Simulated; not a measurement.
**MoPd under changes of volume**

One of the cells (15.434 Å³/atom); the others are scaled copies at fixed shape and fractional positions:

```
CELL_PARAMETERS angstrom
2.79390 0.00000 0.00000
-1.39695 2.41958 0.00000
0.00000 0.00000 4.56637
ATOMIC_POSITIONS crystal
Pd 0.33333 0.66667 0.00000
Mo 0.66667 0.33333 0.50000
```

The cell comes from a database or a generator and needn't be the stable form of this composition.

| Item | Value |
| --- | --- |
| Program | unnamed code |
| Functional | PBEsol |
| Potentials or basis | built-in PAW |
| Cutoff | 420 eV (not typed: the program's choice for these potentials) |
| k mesh | 11 × 11 × 6 |
| Occupations | fermi-dirac, width 0.05 eV |
| Spin | no spin polarisation |

| volume (Å³/atom) | energy over the lowest point (meV/atom) | pressure (GPa) |
| --- | --- | --- |
| 14.508 | 2.51 | 4.1 |
| 14.817 | 0.00 | -1.3 |
| 15.126 | ? | ? |
| 15.434 | 23.63 | -10.5 |
| 15.743 | 47.63 | -14.3 |
| 16.052 | 78.53 | -17.6 |
| 16.361 | 115.51 | -20.6 |

**Question.** What does the run at 15.126 Å³/atom give?

**Answer.** Energy over the lowest point 7.42 meV/atom; pressure -6.2 GPa.

Worked out: A Birch-Murnaghan fit of order 3 (a polynomial in V^(-2/3)) to the other rows has its minimum at 14.74 Å³/atom with B0 = V·E''(V) = 254 GPa and B' = 4.9 at fixed shape and positions, which overstates the stiffness. It gives 7.45 meV/atom at 15.126 Å³/atom, against the run's 7.42, and -dE/dV = -6.2 GPa, against -6.2.

Energies are extrapolated to zero smearing.

Caveats: the PAW data sets come from PBE, with cores solved anew for the run's functional, which leaves a small shift of forces and pressure.

Time and hardware: 7 timed runs behind this (PBEsol single point; inputs of 2 atoms) took 1.4 to 2.9 s of wall time each (median 1.9 s), on 2 threads of Intel Xeon Platinum 8488C (Sapphire Rapids). Launch command: `dft run input.yaml --threads 2 --pin off --max-ram 5632MiB --backend cpu --events-out ev --progress --plain --runs-dir out`. The hosts were shared, so the times are rough. The program was a development build.
